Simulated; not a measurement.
# SiH2Br (doublet): wave-function methods side by side at distance Br1–H2 along a hydrogen transfer = 1.767 Å, cc-pVDZ

Aim: climb from Hartree-Fock through coupled cluster and multireference methods for SiH2Br (doublet) at one geometry and basis, and see what each rung misses.

Computed with an electronic-structure code, Gaussian basis. Level: cc-pVDZ, core rule «outside noble gas», up to 19 orbitals frozen.

Plan: UHF; CCSD(T) on ROHF; CCSD(T) on UHF; BCCD(T) on ROHF; CISD; CCSDT(Q) on ROHF; CCSDT(Q) on UHF; CASSCF and MRCISD+Q, 3 electrons in 3 orbitals; CASSCF and NEVPT2, 3 electrons in 3 orbitals; CASSCF and MRCISD+Q, 13 electrons in 10 orbitals; CASSCF and NEVPT4(SD), 13 electrons in 10 orbitals; CASSCF and NEVPT2, 13 electrons in 10 orbitals.

10 further runs of the same task are left out: 8 that didn't finish, 2 set aside as unsound or not needed.

## (1) The system

The geometry derives from fragments relaxed apart (PBE0/def2-TZVP) and kept rigid, so it is no stationary point. A hydrogen atom is moved between rigid fragments. No spin-orbit coupling is included. The filled d shell of Br may be among the frozen orbitals whatever the setting's name suggests; the logs give the count.

4 atoms, charge 0, spin multiplicity 2.

Atoms are counted from 1 here; the program's logs count them from 0.

Bond lengths: Br1–H2 1.767 Å, Si3–H4 1.532 Å.

Coordinates:

```xyz
4
charge 0, multiplicity 2
Br   -2.37586    0.36988    0.00000
H    -0.60886    0.36988    0.00000
Si    1.29414    0.36988    0.00000
H     1.69058   -1.10963    0.00000
```

In the tables R marks a restricted open-shell determinant and U an unrestricted one; 'pair' is the active space of 3 electrons in 3 orbitals; 'valence' is the active space of 13 electrons in 10 orbitals; energies count from the table's Hartree-Fock row.

## (2) UHF

Input file in.yaml:

```yaml
crystal:
  periodic: [false, false, false]
  atoms:
    - {symbol: Br, position_ang: [-2.375859, 0.369878, 0.000000]}
    - {symbol: H, position_ang: [-0.608859, 0.369878, 0.000000]}
    - {symbol: Si, position_ang: [1.294141, 0.369878, 0.000000]}
    - {symbol: H, position_ang: [1.690576, -1.109635, 0.000000]}
basis:
  gaussian: {orbitals: cc-pVDZ}
magnetization: {spin_polarized: true, initial_magnetization: 1}
hamiltonian: {xc: hf}
output: {orbitals: {seedname: orbitals}}
```

Launch:

```console
> dft run in.yaml --threads 1 --pin off --events-out ev --progress --plain --max-ram 2393MiB
```

The program printed:

```text
Functional definition: HF
  name "HF"
  cite "Fock, Z. Phys. 61, 126 (1930) doi:10.1007/BF01340294"
  parent pbe
  exchange = exact_x
  correlation = 0
592 factors; integrals over basis functions are off by at most 1.7e-3 eV
mean field evaluation 1: about -77887.6969 eV, gradient 1.1e1 eV
mean field evaluation 2: about -77887.6980 eV, gradient 1.1e1 eV
mean field evaluation 4: about -77889.0989 eV, gradient 1.7e0 eV
mean field evaluation 8: about -77889.2021 eV, gradient 2.7e-1 eV
mean field evaluation 16: about -77889.2087 eV, gradient 4.1e-1 eV
mean field evaluation 32: about -77889.2148 eV, gradient 5.3e-5 eV
mean field evaluation 64: about -77885.8438 eV, gradient 1.0e1 eV
mean field evaluation 96: about -77887.0479 eV, gradient 5.1e0 eV
mean field evaluation 128: about -77886.1989 eV, gradient 5.4e0 eV
mean field evaluation 160: about -77883.1346 eV, gradient 4.8e0 eV
mean field evaluation 192: about -77889.2073 eV, gradient 3.3e-3 eV
mean field -77889.21476304 eV, -2862.3758473357 hartree, gradient 8.0e-6 eV, S^2 0.934469; 6 other end points of the search recorded, 0 dependent functions left out
reference -77889.21476304 eV, -2862.3758473357 hartree; 26, 25 occupied and 29, 30 virtual orbitals, 592 factors
Total energy: -77889.21476304 eV, -2862.3758473357 hartree
```

It took 5.5 s on 1 thread of Arm Neoverse V1, shared host.

From the report: ⟨S²⟩ of the determinant 0.934 (pure doublet: 0.75).

## (3) CCSD(T) on ROHF

Edit in.yaml of step 2 so:

```diff
@@ -9,4 +9,3 @@
   gaussian: {orbitals: cc-pVDZ}
-magnetization: {spin_polarized: true, initial_magnetization: 1}
-hamiltonian: {xc: hf}
-output: {orbitals: {seedname: orbitals}}
+magnetization: {spin_polarized: false, initial_magnetization: 1}
+correlation: {method: ccsd_t, electrons: outside_noble_gas}
```

Same command.

The program printed (excerpt; [...] marks lines left out):

```text
Functional definition: HF
  name "HF"
  cite "Fock, Z. Phys. 61, 126 (1930) doi:10.1007/BF01340294"
  parent pbe
[...]
592 factors; integrals over basis functions are off by at most 1.7e-3 eV
[...]
mean field -77888.95028584 eV, -2862.3661279779 hartree, gradient 3.4e-6 eV, S^2 0.750000; 17 other end points of the search recorded, 0 dependent functions left out
[...]
determinant -77888.95028584 eV, -2862.3661279779 hartree, with singles and doubles -77895.62682956 eV, -2862.6114864342 hartree
determinant -77888.36073251 eV, -2862.3444622927 hartree, with singles and doubles -77895.14253373 eV, -2862.5936888906 hartree
determinant -77886.90395863 eV, -2862.2909268401 hartree, with singles and doubles -77893.39798667 eV, -2862.5295779688 hartree
determinant -77886.88000205 eV, -2862.2900464518 hartree, with singles and doubles -77893.37305405 eV, -2862.5286617117 hartree
determinant -77885.82463403 eV, -2862.2512623925 hartree, with singles and doubles -77892.66193327 eV, -2862.5025285052 hartree
determinant -77884.57933617 eV, -2862.2054985403 hartree, with singles and doubles -77891.51447043 eV, -2862.4603600237 hartree
determinant -77888.95028584 eV, -2862.3661279779 hartree, with singles and doubles -77895.62727121 eV, -2862.6115026645 hartree
determinant -77888.36073251 eV, -2862.3444622927 hartree, with singles and doubles -77895.14292370 eV, -2862.5937032217 hartree
19 core orbitals not correlated: weight in the atoms' cores, before any rotation towards them, 1.000 or more for the frozen orbitals, at most 0.000 for the correlated occupied ones
reference -77888.95028584 eV, -2862.3661279779 hartree; 7, 6 occupied and 29, 30 virtual orbitals, 592 factors
second order -5.58522607 eV of doubles, -0.09993537 eV of singles
cycle   1  -6.67698718 eV  change   -1.8e-6 eV  update   1.8e-6
perturbative correction -0.15480298 eV, -0.0056889044 hartree
Total energy: -77895.78207600 eV, -2862.6171916356 hartree
```

Wall time 15 s (1 thread of Arm Neoverse V1, shared host).

From the report: correlation -6.8318 eV; T1 0.023; largest double amplitude 0.07.

## (4) CCSD(T) on UHF

Edit in.yaml of step 3 so:

```diff
@@ -9,3 +9,3 @@
   gaussian: {orbitals: cc-pVDZ}
-magnetization: {spin_polarized: false, initial_magnetization: 1}
+magnetization: {spin_polarized: true, initial_magnetization: 1}
 correlation: {method: ccsd_t, electrons: outside_noble_gas}
```

Same command.

The program printed (excerpt; [...] marks lines left out):

```text
Functional definition: HF
  name "HF"
  cite "Fock, Z. Phys. 61, 126 (1930) doi:10.1007/BF01340294"
  parent pbe
[...]
592 factors; integrals over basis functions are off by at most 1.7e-3 eV
[...]
mean field -77889.21476304 eV, -2862.3758473357 hartree, gradient 2.3e-6 eV, S^2 0.934476; 22 other end points of the search recorded, 0 dependent functions left out
determinant -77889.21476304 eV, -2862.3758473357 hartree, with singles and doubles -77895.60962746 eV, -2862.6108542684 hartree
determinant -77888.78646724 eV, -2862.3601077554 hartree, with singles and doubles -77895.05491469 eV, -2862.5904689502 hartree
determinant -77888.66827667 eV, -2862.3557643319 hartree, with singles and doubles -77895.25767374 eV, -2862.5979202081 hartree
determinant -77888.46567845 eV, -2862.3483189847 hartree, with singles and doubles -77895.13407618 eV, -2862.5933780813 hartree
[...]
determinant -77888.66827667 eV, -2862.3557643319 hartree, with singles and doubles -77895.12257844 eV, -2862.5929555474 hartree
determinant -77888.46567845 eV, -2862.3483189847 hartree, with singles and doubles -77895.14116373 eV, -2862.5936385442 hartree
determinant -77889.20728591 eV, -2862.3755725561 hartree, with singles and doubles -77895.63713859 eV, -2862.6118652841 hartree
determinant -77889.20728591 eV, -2862.3755725561 hartree, with singles and doubles -77895.63742380 eV, -2862.6118757653 hartree
19 core orbitals not correlated: weight in the atoms' cores, before any rotation towards them, 1.000 or more for the frozen orbitals, at most 0.000 for the correlated occupied ones
reference -77889.20728591 eV, -2862.3755725561 hartree; 7, 6 occupied and 29, 30 virtual orbitals, 592 factors
second order -5.35299510 eV of doubles, -0.00000000 eV of singles
cycle   1  -6.43013941 eV  change   -1.5e-6 eV  update   3.5e-6
perturbative correction -0.14313380 eV, -0.0052600703 hartree
Total energy: -77895.78055912 eV, -2862.6171358914 hartree
```

It took 30 s on 1 thread of Arm Neoverse V1, shared host.

From the report: ⟨S²⟩ of the determinant 0.819 (pure doublet: 0.75); correlation -6.5733 eV; T1 0.019; largest double amplitude 0.07.

## (5) BCCD(T) on ROHF

Edit in.yaml of step 4 so:

```diff
@@ -9,3 +9,3 @@
   gaussian: {orbitals: cc-pVDZ}
-magnetization: {spin_polarized: true, initial_magnetization: 1}
-correlation: {method: ccsd_t, electrons: outside_noble_gas}
+magnetization: {spin_polarized: false, initial_magnetization: 1}
+correlation: {method: bccd_t, electrons: outside_noble_gas}
```

Same command.

The program printed (excerpt; [...] marks lines left out):

```text
Functional definition: HF
  name "HF"
  cite "Fock, Z. Phys. 61, 126 (1930) doi:10.1007/BF01340294"
  parent pbe
[...]
592 factors; integrals over basis functions are off by at most 1.7e-3 eV
[...]
mean field -77888.95028584 eV, -2862.3661279779 hartree, gradient 3.4e-6 eV, S^2 0.750000; 17 other end points of the search recorded, 0 dependent functions left out
[...]
determinant -77888.95028584 eV, -2862.3661279779 hartree, with singles and doubles -77895.62682956 eV, -2862.6114864342 hartree
determinant -77888.36073251 eV, -2862.3444622927 hartree, with singles and doubles -77895.14253373 eV, -2862.5936888906 hartree
determinant -77886.90395863 eV, -2862.2909268401 hartree, with singles and doubles -77893.39798667 eV, -2862.5295779688 hartree
determinant -77886.88000205 eV, -2862.2900464518 hartree, with singles and doubles -77893.37305405 eV, -2862.5286617117 hartree
[...]
determinant -77884.57933617 eV, -2862.2054985403 hartree, with singles and doubles -77891.51447043 eV, -2862.4603600237 hartree
determinant -77888.95028584 eV, -2862.3661279779 hartree, with singles and doubles -77895.62727121 eV, -2862.6115026645 hartree
determinant -77888.36073251 eV, -2862.3444622927 hartree, with singles and doubles -77895.14292370 eV, -2862.5937032217 hartree
19 core orbitals not correlated: weight in the atoms' cores, before any rotation towards them, 1.000 or more for the frozen orbitals, at most 0.000 for the correlated occupied ones
reference -77888.95028584 eV, -2862.3661279779 hartree; 7, 6 occupied and 29, 30 virtual orbitals, 592 factors
second order -5.58522607 eV of doubles, -0.09993537 eV of singles
cycle   1  -6.68345095 eV  change   -6.5e-3 eV  update   8.8e-3
[...]
cycle  10  -6.67851632 eV  change   -2.4e-6 eV  update   1.2e-5
perturbative correction -0.15167139 eV, -0.0055738209 hartree
Total energy: -77895.78047356 eV, -2862.6171327468 hartree
```

Run time: 17 s. Hardware: 1 thread of Arm Neoverse V1, shared host.

From the report: correlation -6.8302 eV; largest double amplitude 0.07.

## (6) CISD

Edit in.yaml of step 5 so:

```diff
@@ -10,2 +10,2 @@
 magnetization: {spin_polarized: false, initial_magnetization: 1}
-correlation: {method: bccd_t, electrons: outside_noble_gas}
+correlation: {active_space: {ras: {orbitals: [6, 1, 29], electrons: 13, max_holes: 2, max_particles: 2}, fixed_orbitals: true}}
```

Launched as before.

The program printed:

```text
Functional definition: HF
  name "HF"
  cite "Fock, Z. Phys. 61, 126 (1930) doi:10.1007/BF01340294"
  parent pbe
  exchange = exact_x
  correlation = 0
592 factors; integrals over basis functions are off by at most 1.7e-3 eV
mean field evaluation 1: about -77887.6490 eV, gradient 1.4e1 eV
mean field evaluation 2: about -77887.6500 eV, gradient 1.4e1 eV
mean field evaluation 4: about -77888.9274 eV, gradient 1.3e0 eV
mean field evaluation 8: about -77888.9503 eV, gradient 1.4e-3 eV
mean field evaluation 16: about -77887.9332 eV, gradient 6.3e0 eV
mean field evaluation 32: about -77884.5793 eV, gradient 4.5e-2 eV
mean field evaluation 64: about -77884.9367 eV, gradient 2.4e0 eV
mean field evaluation 96: about -77888.9492 eV, gradient 1.9e-1 eV
mean field -77888.95028584 eV, -2862.3661279779 hartree, gradient 3.4e-6 eV, S^2 0.750000; 15 other end points of the search recorded, 0 dependent functions left out
reference -77888.95028584 eV, -2862.3661279779 hartree; 26, 25 occupied and 29, 30 virtual orbitals, 592 factors
state -77894.99874876 eV, -2862.5884048903 hartree
Total energy: -77894.99874876 eV, -2862.5884048903 hartree
```

Run time: 8 s. Hardware: 1 thread of Arm Neoverse V1, shared host.

From the report: 41,995 determinants.

## (7) CCSDT(Q) on ROHF

Edit in.yaml of step 6 so:

```diff
@@ -10,2 +10,2 @@
 magnetization: {spin_polarized: false, initial_magnetization: 1}
-correlation: {active_space: {ras: {orbitals: [6, 1, 29], electrons: 13, max_holes: 2, max_particles: 2}, fixed_orbitals: true}}
+correlation: {method: ccsdt_q, electrons: outside_noble_gas}
```

The command is unchanged.

The program printed (excerpt; [...] marks lines left out):

```text
Functional definition: HF
  name "HF"
  cite "Fock, Z. Phys. 61, 126 (1930) doi:10.1007/BF01340294"
  parent pbe
[...]
1029 factors; integrals over basis functions are off by at most 2.0e-7 eV
[...]
mean field -77888.95032395 eV, -2862.3661293786 hartree, gradient 3.7e-6 eV, S^2 0.750000; 17 other end points of the search recorded, 0 dependent functions left out
[...]
determinant -77888.95032395 eV, -2862.3661293786 hartree, with singles and doubles -77895.62688727 eV, -2862.6114885551 hartree
determinant -77888.36078900 eV, -2862.3444643688 hartree, with singles and doubles -77895.14260457 eV, -2862.5936914940 hartree
determinant -77886.90399698 eV, -2862.2909282495 hartree, with singles and doubles -77893.39804444 eV, -2862.5295800918 hartree
determinant -77886.88004032 eV, -2862.2900478582 hartree, with singles and doubles -77893.37311214 eV, -2862.5286638464 hartree
[...]
determinant -77884.57941415 eV, -2862.2055014058 hartree, with singles and doubles -77891.51456072 eV, -2862.4603633416 hartree
determinant -77888.95032395 eV, -2862.3661293786 hartree, with singles and doubles -77895.62732892 eV, -2862.6115047852 hartree
determinant -77888.36078900 eV, -2862.3444643688 hartree, with singles and doubles -77895.14299487 eV, -2862.5937058371 hartree
19 core orbitals not correlated: weight in the atoms' cores, before any rotation towards them, 1.000 or more for the frozen orbitals, at most 0.000 for the correlated occupied ones
reference -77888.95032395 eV, -2862.3661293786 hartree; 7, 6 occupied and 29, 30 virtual orbitals, 1029 factors
second order -5.58526264 eV of doubles, -0.09993583 eV of singles
cycle   1  -6.36790700 eV  change   -6.8e-1 eV  update   8.2e-2
[...]
cycle  22  -6.85971985 eV  change    3.1e-7 eV  update   1.1e-6
perturbative correction -0.01279800 eV, -0.0004703179 hartree
Total energy: -77895.82284181 eV, -2862.6186897514 hartree
```

Run time: 55 s. Hardware: 1 thread of Arm Neoverse V1, shared host; peak memory 0.57 GiB.

From the report: correlation -6.8725 eV; T1 0.024; largest double amplitude 0.08.

## (8) CCSDT(Q) on UHF

Edit in.yaml of step 7 so:

```diff
@@ -9,3 +9,3 @@
   gaussian: {orbitals: cc-pVDZ}
-magnetization: {spin_polarized: false, initial_magnetization: 1}
+magnetization: {spin_polarized: true, initial_magnetization: 1}
 correlation: {method: ccsdt_q, electrons: outside_noble_gas}
```

Launched as before.

The program printed (excerpt; [...] marks lines left out):

```text
Functional definition: HF
  name "HF"
  cite "Fock, Z. Phys. 61, 126 (1930) doi:10.1007/BF01340294"
  parent pbe
[...]
1029 factors; integrals over basis functions are off by at most 2.0e-7 eV
[...]
mean field -77889.21480511 eV, -2862.3758488817 hartree, gradient 2.3e-6 eV, S^2 0.934495; 21 other end points of the search recorded, 0 dependent functions left out
determinant -77889.21480511 eV, -2862.3758488817 hartree, with singles and doubles -77895.60968030 eV, -2862.6108562105 hartree
determinant -77888.78652818 eV, -2862.3601099951 hartree, with singles and doubles -77895.05498377 eV, -2862.5904714888 hartree
determinant -77888.66832794 eV, -2862.3557662162 hartree, with singles and doubles -77895.25774697 eV, -2862.5979228990 hartree
determinant -77888.46573541 eV, -2862.3483210780 hartree, with singles and doubles -77895.13414792 eV, -2862.5933807180 hartree
[...]
determinant -77888.46573541 eV, -2862.3483210780 hartree, with singles and doubles -77895.14123548 eV, -2862.5936411809 hartree
determinant -77889.20732547 eV, -2862.3755740101 hartree, with singles and doubles -77895.63719649 eV, -2862.6118674118 hartree
determinant -77889.20732547 eV, -2862.3755740101 hartree, with singles and doubles -77895.63748156 eV, -2862.6118778877 hartree
19 core orbitals not correlated: weight in the atoms' cores, before any rotation towards them, 1.000 or more for the frozen orbitals, at most 0.000 for the correlated occupied ones
reference -77889.20732547 eV, -2862.3755740101 hartree; 7, 6 occupied and 29, 30 virtual orbitals, 1029 factors
second order -5.35302821 eV of doubles, -0.00000000 eV of singles
cycle   1  -6.07765211 eV  change   -7.2e-1 eV  update   8.4e-2
[...]
cycle  21  -6.60379497 eV  change   -5.7e-8 eV  update   1.3e-6
perturbative correction -0.01232239 eV, -0.0004528394 hartree
Total energy: -77895.82344283 eV, -2862.6187118384 hartree
```

It took 69 s on 1 thread of Arm Neoverse V1, shared host; peak memory 0.44 GiB.

From the report: ⟨S²⟩ of the determinant 0.819 (pure doublet: 0.75); correlation -6.6161 eV; T1 0.021; largest double amplitude 0.08.

## (9) CASSCF and MRCISD+Q, 3 electrons in 3 orbitals

Edit in.yaml of step 8 so:

```diff
@@ -9,3 +9,3 @@
   gaussian: {orbitals: cc-pVDZ}
-magnetization: {spin_polarized: true, initial_magnetization: 1}
-correlation: {method: ccsdt_q, electrons: outside_noble_gas}
+magnetization: {spin_polarized: false, initial_magnetization: 1}
+correlation: {method: fic_mrcisd_q, electrons: outside_noble_gas, active_space: {window: {electrons: 3, orbitals: 3}}}
```

Same command.

The program printed (excerpt; [...] marks lines left out):

```text
Functional definition: HF
  name "HF"
  cite "Fock, Z. Phys. 61, 126 (1930) doi:10.1007/BF01340294"
  parent pbe
[...]
592 factors; integrals over basis functions are off by at most 1.7e-3 eV
[...]
mean field -77888.95028584 eV, -2862.3661279779 hartree, gradient 3.4e-6 eV, S^2 0.750000; 15 other end points of the search recorded, 0 dependent functions left out
reference -77888.95028584 eV, -2862.3661279779 hartree; 26, 25 occupied and 29, 30 virtual orbitals, 592 factors
state -77889.53034784 eV, -2862.3874448631 hartree
contracted CI cycle   1: correlation 0.00000000 eV, 0.0000000000 hartree, residual 1.80e1 eV
contracted CI cycle   2: correlation -5.45430006 eV, -0.2004418303 hartree, residual 2.59e0 eV
contracted CI cycle   3: correlation -5.59356048 eV, -0.2055595563 hartree, residual 7.04e-1 eV
[...]
contracted CI cycle   2: correlation -5.50420712 eV, -0.2022758806 hartree, residual 2.62e0 eV
contracted CI cycle   3: correlation -5.65956694 eV, -0.2079852487 hartree, residual 7.23e-1 eV
contracted CI cycle   4: correlation -5.67179441 eV, -0.2084346000 hartree, residual 2.18e-1 eV
contracted CI cycle   5: correlation -5.67296802 eV, -0.2084777294 hartree, residual 7.38e-2 eV
contracted CI cycle   6: correlation -5.67308503 eV, -0.2084820295 hartree, residual 2.37e-2 eV
contracted CI cycle   7: correlation -5.67309944 eV, -0.2084825590 hartree, residual 9.32e-3 eV
contracted CI cycle   8: correlation -5.67310193 eV, -0.2084826505 hartree, residual 3.81e-3 eV
contracted CI cycle   9: correlation -5.67310236 eV, -0.2084826664 hartree, residual 1.55e-3 eV
state -77889.42744933 eV, -2862.3836634129 hartree; corrected -77895.74938925 eV, -2862.6159904197 hartree
state -77889.53034784 eV, -2862.3874448631 hartree; corrected -77895.78474971 eV, -2862.6172898927 hartree
Total energy: -77895.78474971 eV, -2862.6172898927 hartree
```

Run time: 11 s. Hardware: 1 thread of Arm Neoverse V1, shared host.

From the report: 9 determinants; active occupations 1.95, 1.00, 0.04.

## (10) CASSCF and NEVPT2, 3 electrons in 3 orbitals

Edit in.yaml of step 9 so:

```diff
@@ -10,2 +10,2 @@
 magnetization: {spin_polarized: false, initial_magnetization: 1}
-correlation: {method: fic_mrcisd_q, electrons: outside_noble_gas, active_space: {window: {electrons: 3, orbitals: 3}}}
+correlation: {method: sc_nevpt2, electrons: outside_noble_gas, active_space: {window: {electrons: 3, orbitals: 3}}}
```

Launched as before.

The program printed (excerpt; [...] marks lines left out):

```text
Functional definition: HF
  name "HF"
  cite "Fock, Z. Phys. 61, 126 (1930) doi:10.1007/BF01340294"
  parent pbe
[...]
592 factors; integrals over basis functions are off by at most 1.7e-3 eV
[...]
mean field -77888.95028584 eV, -2862.3661279779 hartree, gradient 3.4e-6 eV, S^2 0.750000; 15 other end points of the search recorded, 0 dependent functions left out
reference -77888.95028584 eV, -2862.3661279779 hartree; 26, 25 occupied and 29, 30 virtual orbitals, 592 factors
state -77889.53034784 eV, -2862.3874448631 hartree
state -77889.53034784 eV, -2862.3874448631 hartree; corrected -77894.68709765 eV, -2862.5769519234 hartree
state -77889.42744933 eV, -2862.3836634129 hartree
state -77889.42744933 eV, -2862.3836634129 hartree; corrected -77894.72159619 eV, -2862.5782197215 hartree
state -77889.42744933 eV, -2862.3836634129 hartree; corrected -77894.72159619 eV, -2862.5782197215 hartree
the orbitals are reached from a further start. From the first start the search ends at -77889.53033893 eV, -2862.3874445357 hartree
WARN: the results are in doubt because another end's mean lies 0.103 eV lower, and its corrected mean 0.034 eV higher
Total energy: -77894.72159619 eV, -2862.5782197215 hartree
In doubt: another end's mean lies 0.103 eV lower, and its corrected mean 0.034 eV higher
```

Run time: 10 s. Hardware: 1 thread of Arm Neoverse V1, shared host.

From the report: 4 determinants; active occupations 1.93, 1.00, 0.07. The program marks this result as in doubt; its last lines say why.

(Continued in part 2 of 2.)
